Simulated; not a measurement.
# Ti2O: a line through an energy map

Aim: follow the energy of Ti2O (P-3m1, No. 164; 3 atoms in the cell) along one coordinate, volume per atom, with the other held at c/a of the conventional cell = 1.735.

Computed with an electronic-structure code (DFT PBE+U, scalar-relativistic, plane waves, PAW, unless a step's input says otherwise).

16 further runs of the same task are left out: 1 for a known fault of the program, 15 set aside as unsound or not needed. Runs told in other sessions of the task aren't counted.

### 1 The starting structure

It takes space group P-3m1 (No. 164, trigonal). The conventional cell has a = 2.994 Å, b = 2.994 Å, c = 4.887 Å, α = 90.00°, β = 90.00°, γ = 120.00°. Around Ti (site symmetry 3m) lie 3 O at 2.17 Å. O (site symmetry -3m) is surrounded by 6 Ti at 2.17 Å.

Coordinates:

```cif
data_structure
_symmetry_space_group_name_H-M 'P 1'
_symmetry_Int_Tables_number 1
_cell_length_a 2.9938
_cell_length_b 2.9938
_cell_length_c 4.8875
_cell_angle_alpha 90.000
_cell_angle_beta 90.000
_cell_angle_gamma 120.000
_cell_volume 37.94
loop_
_atom_site_label
_atom_site_type_symbol
_atom_site_fract_x
_atom_site_fract_y
_atom_site_fract_z
_atom_site_occupancy
Ti1 Ti 0.66667 0.33333 0.26884 1
Ti2 Ti 0.33333 0.66667 0.73116 1
O1 O 0.00000 0.00000 0.00000 1
```

This cell was relaxed beforehand with the same method: volume 12.65 Å³/atom, gap on the mesh none (metal).

### 2 What is varied

The energy is mapped over volume and the cell's shape.

The axes are (1) volume per atom: 7 values from 11.634 to 13.657 Å³; (2) c/a of the conventional cell: 7 values from 1.361 to 1.958.

Nothing else is relaxed (fractional coordinates fixed). Energies count from the relaxed crystal. Points are written as (first, second).

### 3 Grid point (11.634 Å³, 1.735)

The input, input.yaml:

```yaml
crystal:
  lattice:
    - [2.8534708927, 0.0, 0.0]
    - [-1.4267354463, 2.471178282, 0.0]
    - [0.0, 0.0, 4.9496306104]
  atoms:
    - { symbol: Ti, position: [0.6666666667, 0.3333333333, 0.2688408498] }
    - { symbol: Ti, position: [0.3333333333, 0.6666666667, 0.7311591502] }
    - { symbol: O, position: [0.0, 0.0, 0.0] }
basis:
  ecutwfc: 520.0
kpoints:
  mp_grid: { grid: [18, 18, 10] }
hamiltonian:
  xc: pbe
  pseudopotentials: { kind: paw, paw: { folder: soft_1 } }
  hubbard: { sites: [{ species: Ti, l: d, u_eff: 4.0 }] }
scf:
  occupations: { method: gaussian, width: 0.15 }
output:
  forces: true
  stress: true
  eigenvalues: true
```

Run with:

```console
> dft run input.yaml --threads 2 --pin off --max-ram 4096MiB --backend cpu --events-out ev --progress --plain --runs-dir out
```

Output, cut to the lines that bear on the results:

```text
Warning: RAYON_NUM_THREADS=2 ignored (pool sized by the plan → 2); use --threads N
Ti: projections on atomic orbitals take those of the free atom [Ne] 3s2 3p6 3d2 4s2, of charge +0.00 (hamiltonian.pseudopotentials.projection_atoms); the dataset's partial waves leave at most 4.5e-7 of an orbital's norm unspanned inside its sphere
O: projections on atomic orbitals take those of the free atom [He] 2s2 2p4, of charge +0.00 (hamiltonian.pseudopotentials.projection_atoms); the dataset's partial waves leave at most 1.9e-8 of an orbital's norm unspanned inside its sphere
[...]
Pseudopotentials: kind: paw
Pseudopotential: Ti, paw, valence charge 12, recommended cutoff 420 eV (normal), <dir>
Pseudopotential: O, paw, valence charge 6, recommended cutoff 420 eV (normal), <dir>
Functional definition: PBE
[...]
Crystal: 3 atoms, lattice volume = 34.902 Å³
Basis set: ecut = 520 eV, 919 PW (Γ), exchange–correlation on 48×48×80 points (8 copies of the dense FFT grid, shifted against one another)
Bands: 19, of which v1, the nominal top of the filled ones, is band 15 counted from 1 (14 counted from 0)
Symmetry: 12 space group operations
Space group: P-3m1 (ITA 164), of the structure as read, at distance tolerance 3.3e-5 Å
k-points: 330 of 3240
[...]
SCF iter   1: F=—  HF=-5564.488446 eV  |F-HF|=—  |Δ(HF+E_count)|=         —  Δρ=1.40e-1  dr2=1.60e1  ethr=3.10e-3  ⟨swp⟩=3.7  Hψ=23914  notcnv=0
[...]
SCF iter  10: F=-5561.449804 eV  HF=-5561.449804 eV  |F-HF|=1.77e-8  |Δ(HF+E_count)|=   8.19e-8  Δρ=1.12e-5  dr2=2.96e-8  ethr=3.33e-10  ⟨swp⟩=6.3  Hψ=29729  notcnv=0
[...]
SCF converged after 10 iterations
Free energy (F): -5561.449804 eV
[...]
E sigma→0 (E₀):  -5561.441716 eV
Entropy (-TS):   -0.016175 eV (-5.392 meV/atom)
Fermi energy:    16.522463 eV
[...]
--- Forces (eV/Å), atoms counted from 1 ---
  atom   1  Ti     0.00000000     0.00000000     0.45873086
  atom   2  Ti     0.00000000    -0.00000000    -0.45873086
  atom   3  O      0.00000000    -0.00000000     0.00000000
[...]
--- Stress (GPa, compression-positive) ---
       22.173856      -0.000000      -0.000000
       -0.000000      22.173856       0.000000
       -0.000000       0.000000       7.138771
  P = ⅓ Tr σ = 17.1622 GPa (171.622 kbar)
--- Band table (eV; the first three rows and the last of 330) ---
  k-point 0: bands = ["-41.4506", "-41.3225", "-18.1208", "-17.3935", "-17.3380", "-17.3380", "-17.2719", "-17.2719", "-5.0464", "8.3846", "10.5627", "10.5627", "12.0608", "15.9858", "16.2637", "17.1438", "17.1438", "17.7492", "17.7492"]
[...]
Occupation matrices written to <dir>
```

Wall time 24 s (2 threads of Arm Neoverse N1, shared host); peak memory 0.72 GiB.

On the map this point reads 72 meV/atom.

### 4 Grid point (11.971 Å³, 1.735)

Edit input.yaml of step 3 so:

```diff
@@ -2,5 +2,5 @@
   lattice:
-    - [2.8534708927, 0.0, 0.0]
-    - [-1.4267354463, 2.471178282, 0.0]
-    - [0.0, 0.0, 4.9496306104]
+    - [2.8807610555, 0.0, 0.0]
+    - [-1.4403805278, 2.4948122563, 0.0]
+    - [0.0, 0.0, 4.9969681269]
   atoms:
@@ -23 +23,5 @@
   eigenvalues: true
+  write_density: true
+  write_potential: true
+  elf: true
+  volumetric_format: npy
```

Run with:

```console
> dft run input.yaml --threads 2 --pin off --max-ram 4096MiB --backend cpu --events-out ev --progress --plain --runs-dir out
```

Output, cut to the lines that bear on the results:

```text
[...]
SCF converged after 10 iterations
Free energy (F): -5561.537320 eV
[...]
E sigma→0 (E₀):  -5561.528902 eV
Entropy (-TS):   -0.016835 eV (-5.612 meV/atom)
Fermi energy:    16.013783 eV
[...]
--- Forces (eV/Å), atoms counted from 1 ---
  atom   1  Ti    -0.00000000     0.00000000     0.36667334
  atom   2  Ti     0.00000000    -0.00000000    -0.36667334
  atom   3  O      0.00000000    -0.00000000     0.00000000
[...]
--- Stress (GPa, compression-positive) ---
       15.483847       0.000000       0.000000
       -0.000000      15.483847       0.000000
        0.000000       0.000000       1.220451
  P = ⅓ Tr σ = 10.7294 GPa (107.294 kbar)
--- Band table (eV; the first three rows and the last of 330) ---
  k-point 0: bands = ["-42.0184", "-41.9044", "-18.6380", "-17.9832", "-17.9333", "-17.9333", "-17.8724", "-17.8724", "-5.4033", "8.0228", "10.1858", "10.1858", "11.5269", "15.4677", "15.7544", "16.6184", "16.6184", "17.1966", "17.1966"]
[...]
Occupation matrices written to <dir>
```

It took 28 s on 2 threads of Arm Neoverse N1, shared host; peak memory 0.72 GiB.

Density in a lattice plane of the grid's cell (edges 2.88 and 5.00 Å, at 0.000 of the third edge), which holds O.

Values in e/Å³, 12 rows by 6 columns:
```
4.21 1.73 0.33 0.17 0.33 1.73
0.73 0.47 0.29 0.36 0.29 0.47
0.21 0.21 0.42 0.80 0.42 0.21
0.16 0.19 0.37 0.62 0.37 0.19
0.17 0.19 0.24 0.29 0.24 0.19
0.18 0.19 0.21 0.23 0.21 0.19
0.17 0.19 0.24 0.29 0.24 0.19
0.16 0.19 0.37 0.62 0.37 0.19
0.21 0.21 0.42 0.80 0.42 0.21
0.73 0.47 0.29 0.36 0.29 0.47
4.21 1.73 0.33 0.17 0.33 1.73
8.74 3.41 0.42 0.16 0.42 3.41
```
Columns run along the first of these edges and rows up along the second, over one cell in 6 and 12 even steps from the bottom left corner. Atoms in the plane (fractional): O at (0.00, 0.00).

ELF in the same plane.

Ten even steps from '0' (0.05) to '9' (0.80):
```
67997310137997
99985100015899
98741000001478
54200012100024
21100234310011
22100233320012
43211112111123
66531110111356
87653221223567
88765332335678
87653221223567
66531110111356
43211112111123
22100233320012
21100134320011
54200012100024
98741000001478
99985100015899
67997310137997
25898510158985
```
Columns run along the first of these edges and rows up along the second, over one cell in 14 and 20 even steps from the bottom left corner. Atoms in the plane (fractional): O at (0.00, 0.00).

Both are smooth fields of the valence electrons: close to the nuclei they are not physical.

Maxima of ELF outside the ion cores: 0.86 between the atoms, 1.7 Å from Ti; 0.82 in the shell around O, 0.6 Å from O.

That is 43 meV/atom from the zero.

### 5 Grid point (12.308 Å³, 1.735)

Edit input.yaml of step 4 so:

```diff
@@ -2,5 +2,5 @@
   lattice:
-    - [2.8807610555, 0.0, 0.0]
-    - [-1.4403805278, 2.4948122563, 0.0]
-    - [0.0, 0.0, 4.9969681269]
+    - [2.9075437358, 0.0, 0.0]
+    - [-1.4537718679, 2.5180067378, 0.0]
+    - [0.0, 0.0, 5.0434253641]
   atoms:
@@ -23,5 +23 @@
   eigenvalues: true
-  write_density: true
-  write_potential: true
-  elf: true
-  volumetric_format: npy
```

Run with:

```console
> dft run input.yaml --threads 2 --pin off --max-ram 4096MiB --backend cpu --events-out ev --progress --plain --runs-dir out
```

Output, cut to the lines that bear on the results:

```text
Warning: RAYON_NUM_THREADS=2 ignored (pool sized by the plan → 2); use --threads N
Ti: projections on atomic orbitals take those of the free atom [Ne] 3s2 3p6 3d2 4s2, of charge +0.00 (hamiltonian.pseudopotentials.projection_atoms); the dataset's partial waves leave at most 4.5e-7 of an orbital's norm unspanned inside its sphere
O: projections on atomic orbitals take those of the free atom [He] 2s2 2p4, of charge +0.00 (hamiltonian.pseudopotentials.projection_atoms); the dataset's partial waves leave at most 1.9e-8 of an orbital's norm unspanned inside its sphere
[...]
[... 4 set-up lines as earlier in the session ...]
[...]
Crystal: 3 atoms, lattice volume = 36.924 Å³
[...]
SCF converged after 11 iterations
Free energy (F): -5561.587015 eV
[...]
E sigma→0 (E₀):  -5561.578248 eV
Entropy (-TS):   -0.017533 eV (-5.844 meV/atom)
Fermi energy:    15.528957 eV
[...]
--- Forces (eV/Å), atoms counted from 1 ---
  atom   1  Ti     0.00000000     0.00000000     0.28495914
  atom   2  Ti    -0.00000000    -0.00000000    -0.28495914
  atom   3  O      0.00000000     0.00000000     0.00000000
[...]
--- Stress (GPa, compression-positive) ---
        9.662246      -0.000000       0.000000
        0.000000       9.662246       0.000000
       -0.000000       0.000000      -3.863312
  P = ⅓ Tr σ = 5.1537 GPa (51.537 kbar)
--- Band table (eV; the first three rows and the last of 330) ---
  k-point 0: bands = ["-42.5601", "-42.4586", "-19.1342", "-18.5434", "-18.4994", "-18.4994", "-18.4433", "-18.4433", "-5.7357", "7.6826", "9.8302", "9.8302", "11.0244", "14.9744", "15.2675", "16.1182", "16.1182", "16.6711", "16.6711"]
[...]
Occupation matrices written to <dir>
```

Wall time 29 s (2 threads of Arm Neoverse N1, shared host); peak memory 0.75 GiB.

That is 26 meV/atom from the zero.

### 6 Changed: hubbard.sites [{species: Ti, l: d, u_eff: 5.0}], hubbard.double_counting amf, ecutwfc left out

Edit input.yaml of step 5 so:

```diff
@@ -9,4 +9,2 @@
     - { symbol: O, position: [0.0, 0.0, 0.0] }
-basis:
-  ecutwfc: 520.0
 kpoints:
@@ -16,3 +14,3 @@
   pseudopotentials: { kind: paw, paw: { folder: soft_1 } }
-  hubbard: { sites: [{ species: Ti, l: d, u_eff: 4.0 }] }
+  hubbard: { sites: [{ species: Ti, l: d, u_eff: 5.0 }], double_counting: amf }
 scf:
@@ -21,3 +19,3 @@
   forces: true
+  eigenvalues: true
   stress: true
-  eigenvalues: true
```

Run with:

```console
> dft run input.yaml --threads 2 --pin off --max-ram 4096MiB --backend cpu --events-out ev --progress --plain --runs-dir out
```

Output, cut to the lines that bear on the results:

```text
Warning: RAYON_NUM_THREADS=2 ignored (pool sized by the plan → 2); use --threads N
Ti: projections on atomic orbitals take those of the free atom [Ne] 3s2 3p6 3d2 4s2, of charge +0.00 (hamiltonian.pseudopotentials.projection_atoms); the dataset's partial waves leave at most 4.5e-7 of an orbital's norm unspanned inside its sphere
O: projections on atomic orbitals take those of the free atom [He] 2s2 2p4, of charge +0.00 (hamiltonian.pseudopotentials.projection_atoms); the dataset's partial waves leave at most 1.9e-8 of an orbital's norm unspanned inside its sphere
[...]
[... 4 set-up lines as earlier in the session ...]
[...]
Crystal: 3 atoms, lattice volume = 36.924 Å³
[...]
SCF converged after 11 iterations
Free energy (F): -5569.739652 eV
[...]
E sigma→0 (E₀):  -5569.730553 eV
Entropy (-TS):   -0.018199 eV (-6.066 meV/atom)
Fermi energy:    14.807087 eV
[...]
DFT+U double counting: amf (around mean field; hamiltonian.hubbard.double_counting)
--- Forces (eV/Å), atoms counted from 1 ---
  atom   1  Ti    -0.00000000     0.00000000    -0.02124410
  atom   2  Ti    -0.00000000    -0.00000000     0.02124410
  atom   3  O      0.00000000     0.00000000     0.00000000
[...]
--- Stress (GPa, compression-positive) ---
        5.422137       0.000000       0.000000
        0.000000       5.422137       0.000000
        0.000000      -0.000000      -8.860043
  P = ⅓ Tr σ = 0.6614 GPa (6.614 kbar)
--- Band table (eV; the first three rows and the last of 330) ---
  k-point 0: bands = ["-42.2405", "-42.1571", "-18.8145", "-18.2174", "-18.2174", "-18.2035", "-18.1607", "-18.1607", "-5.9749", "7.3404", "9.4826", "9.4826", "11.0211", "14.2566", "14.4127", "15.4275", "15.4275", "16.0544", "16.0544"]
[...]
Occupation matrices written to <dir>
```

Run time: 22 s. Hardware: 2 threads of Arm Neoverse N1, shared host; peak memory 0.62 GiB.

| run | ending | energy change | pressure (GPa) | gap (eV) | force (eV/Å) | cycles | time |
| --- | --- | --- | --- | --- | --- | --- | --- |
| step 5 | converged | 0 | 5.2 | 0.00 | 0.28 | 11 | 29 s |
| variant | converged | -2.72 eV/atom (Hubbard term changed: no physical gain or loss) | 0.7 | 0.00 | 0.02 | 11 | 22 s |

Changing the Hubbard U, double counting of the Hubbard term and cutoff moves the energy by -2.72 eV/atom, and the pressure goes from 5.2 to 0.7 GPa and the largest force goes from 0.28 to 0.02 eV/Å. The U term adds an energy of its own, so the shift says nothing about which run is better.

(Part 1 of 2 ends here.)
